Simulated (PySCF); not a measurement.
# Potassium Fluoride (KF): geometry, NMR shifts, spin-spin couplings, electronic excitations and core binding energies

Aim: predict the NMR shifts, spin-spin couplings, electronic excitations and core binding energies of Potassium Fluoride (KF) (`[F][K]`).

Programs: PySCF 2.14.0, with density-fitted response routines of our own. Each step states its level of theory. These are calculated values for one molecule in the gas phase, unless marked as measured. Atoms are numbered from 0 throughout.

### 1 Starting geometry

2 atoms, charge 0, multiplicity 1; geometry from: GFN2-xTB.

Bonds of the start (Å): F0–K1 2.02.

### 2 Optimising the geometry at PBE0-D3(BJ)/def2-SVP

Job settings and geometry (Å):

```
{"job": {"xc": "PBE0", "basis": "def2-SVP", "d3": "d3bj", "grid": 1, "kind": "geom"}, "charge": 0, "multiplicity": 1}
F      1.013870    -0.005200    -0.006380
K     -1.008360     0.007740    -0.021920
```

**Question.** This job is followed by: GIAO PBE0/pcSseg-1 NMR shielding, non-relativistic, gas phase; B3LYP/pcJ-1 K:pcSseg-1 indirect spin-spin coupling, non-relativistic, gas phase; TDDFT CAM-B3LYP/def2-SVPD, vertical, gas phase, core orbitals frozen in the response; GIAO B3LYP/pcSseg-2 NMR shielding, non-relativistic, gas phase; delta-SCF UKS SCAN, pcX-2 on the ionised atom, pcseg-1 elsewhere, spin-free X2C. Predict these results of the whole session: point group; rotational constants (main isotopes); 19F shifts against CFCl3 (PBE0/pcSseg-1); shieldings of K (PBE0/pcSseg-1); lowest singlet (CAM-B3LYP/def2-SVPD); lowest triplet; vertical ionisation energy (ΔSCF); vertical electron affinity (ΔSCF); F1s binding energies, SCAN/pcX-2; range of the shielding of F0.

**Answer**, as computed:

| quantity | value |
| --- | --- |
| point group | C∞v |
| rotational constants (main isotopes) | 8.66, 8.66 GHz |
| 19F shifts against CFCl3 (PBE0/pcSseg-1) | -3.7 ppm |
| shieldings of K (PBE0/pcSseg-1) | K1 1275.2 ppm |
| lowest singlet (CAM-B3LYP/def2-SVPD) | 4.95 eV (250 nm), f = 0.032 |
| lowest triplet | 4.86 eV |
| vertical ionisation energy (ΔSCF) | 9.98 eV |
| vertical electron affinity (ΔSCF) | 0.36 eV |
| F1s binding energies, SCAN/pcX-2 | F0 686.50 eV |
| range of the shielding of F0 | 180.9 to 230.6 ppm |

In words: The optimisation took 3 steps and gained 0.088 eV; among the close pairs (by a distance rule), F0–K1 changed most, from 2.022 to 2.138 Å. At PBE0/pcSseg-1: The widest tensor belongs to F0: span 456 ppm, with a paramagnetic part of -298 ppm. The lowest singlet, at 4.95 eV, is HOMO→LUMO 0.88, HOMO→LUMO+3 0.10 and is weak; of the 10 states computed, the strongest absorption comes from states 1 to 3 together at 4.95 eV. The lowest triplet lies 0.09 eV below the lowest singlet (triplets in Tamm-Dancoff, singlets in full TDDFT). The orbital energy would give 8.10 eV for ionisation, ΔSCF gives 9.98 eV. The dipole moment, 8.66 D, compares with 8.56 D measured. In ppm, F0 moves most: its shielding spreads over 49.7 ppm, from 180.9 (PBE0/pcSseg-1) to 230.6 (B3LYP/pcSseg-2).

**Sources of the measured values.**

From NIST CCCBDB Release 22 (SRD 101), experimental dipoles, for the gas: dipole moment 8.558 D.

Run times: 6 timed runs behind this (inputs of 2 atoms) took 0.7 to 3.9 s of wall time each (median 1.4 s), on one thread (processor not recorded). For example: B3LYP/pcJ-1 K:pcSseg-1 indirect spin-spin coupling, 0.8 s; B3LYP/pcSseg-2 NMR shielding, 1.2 s; PBE0/pcSseg-1 NMR shielding, 1.5 s; PBE0-D3(BJ)/def2-SVP geometry optimisation, 1.6 s; TDDFT CAM-B3LYP/def2-SVPD, 3.9 s. This isn't a like-for-like benchmark.
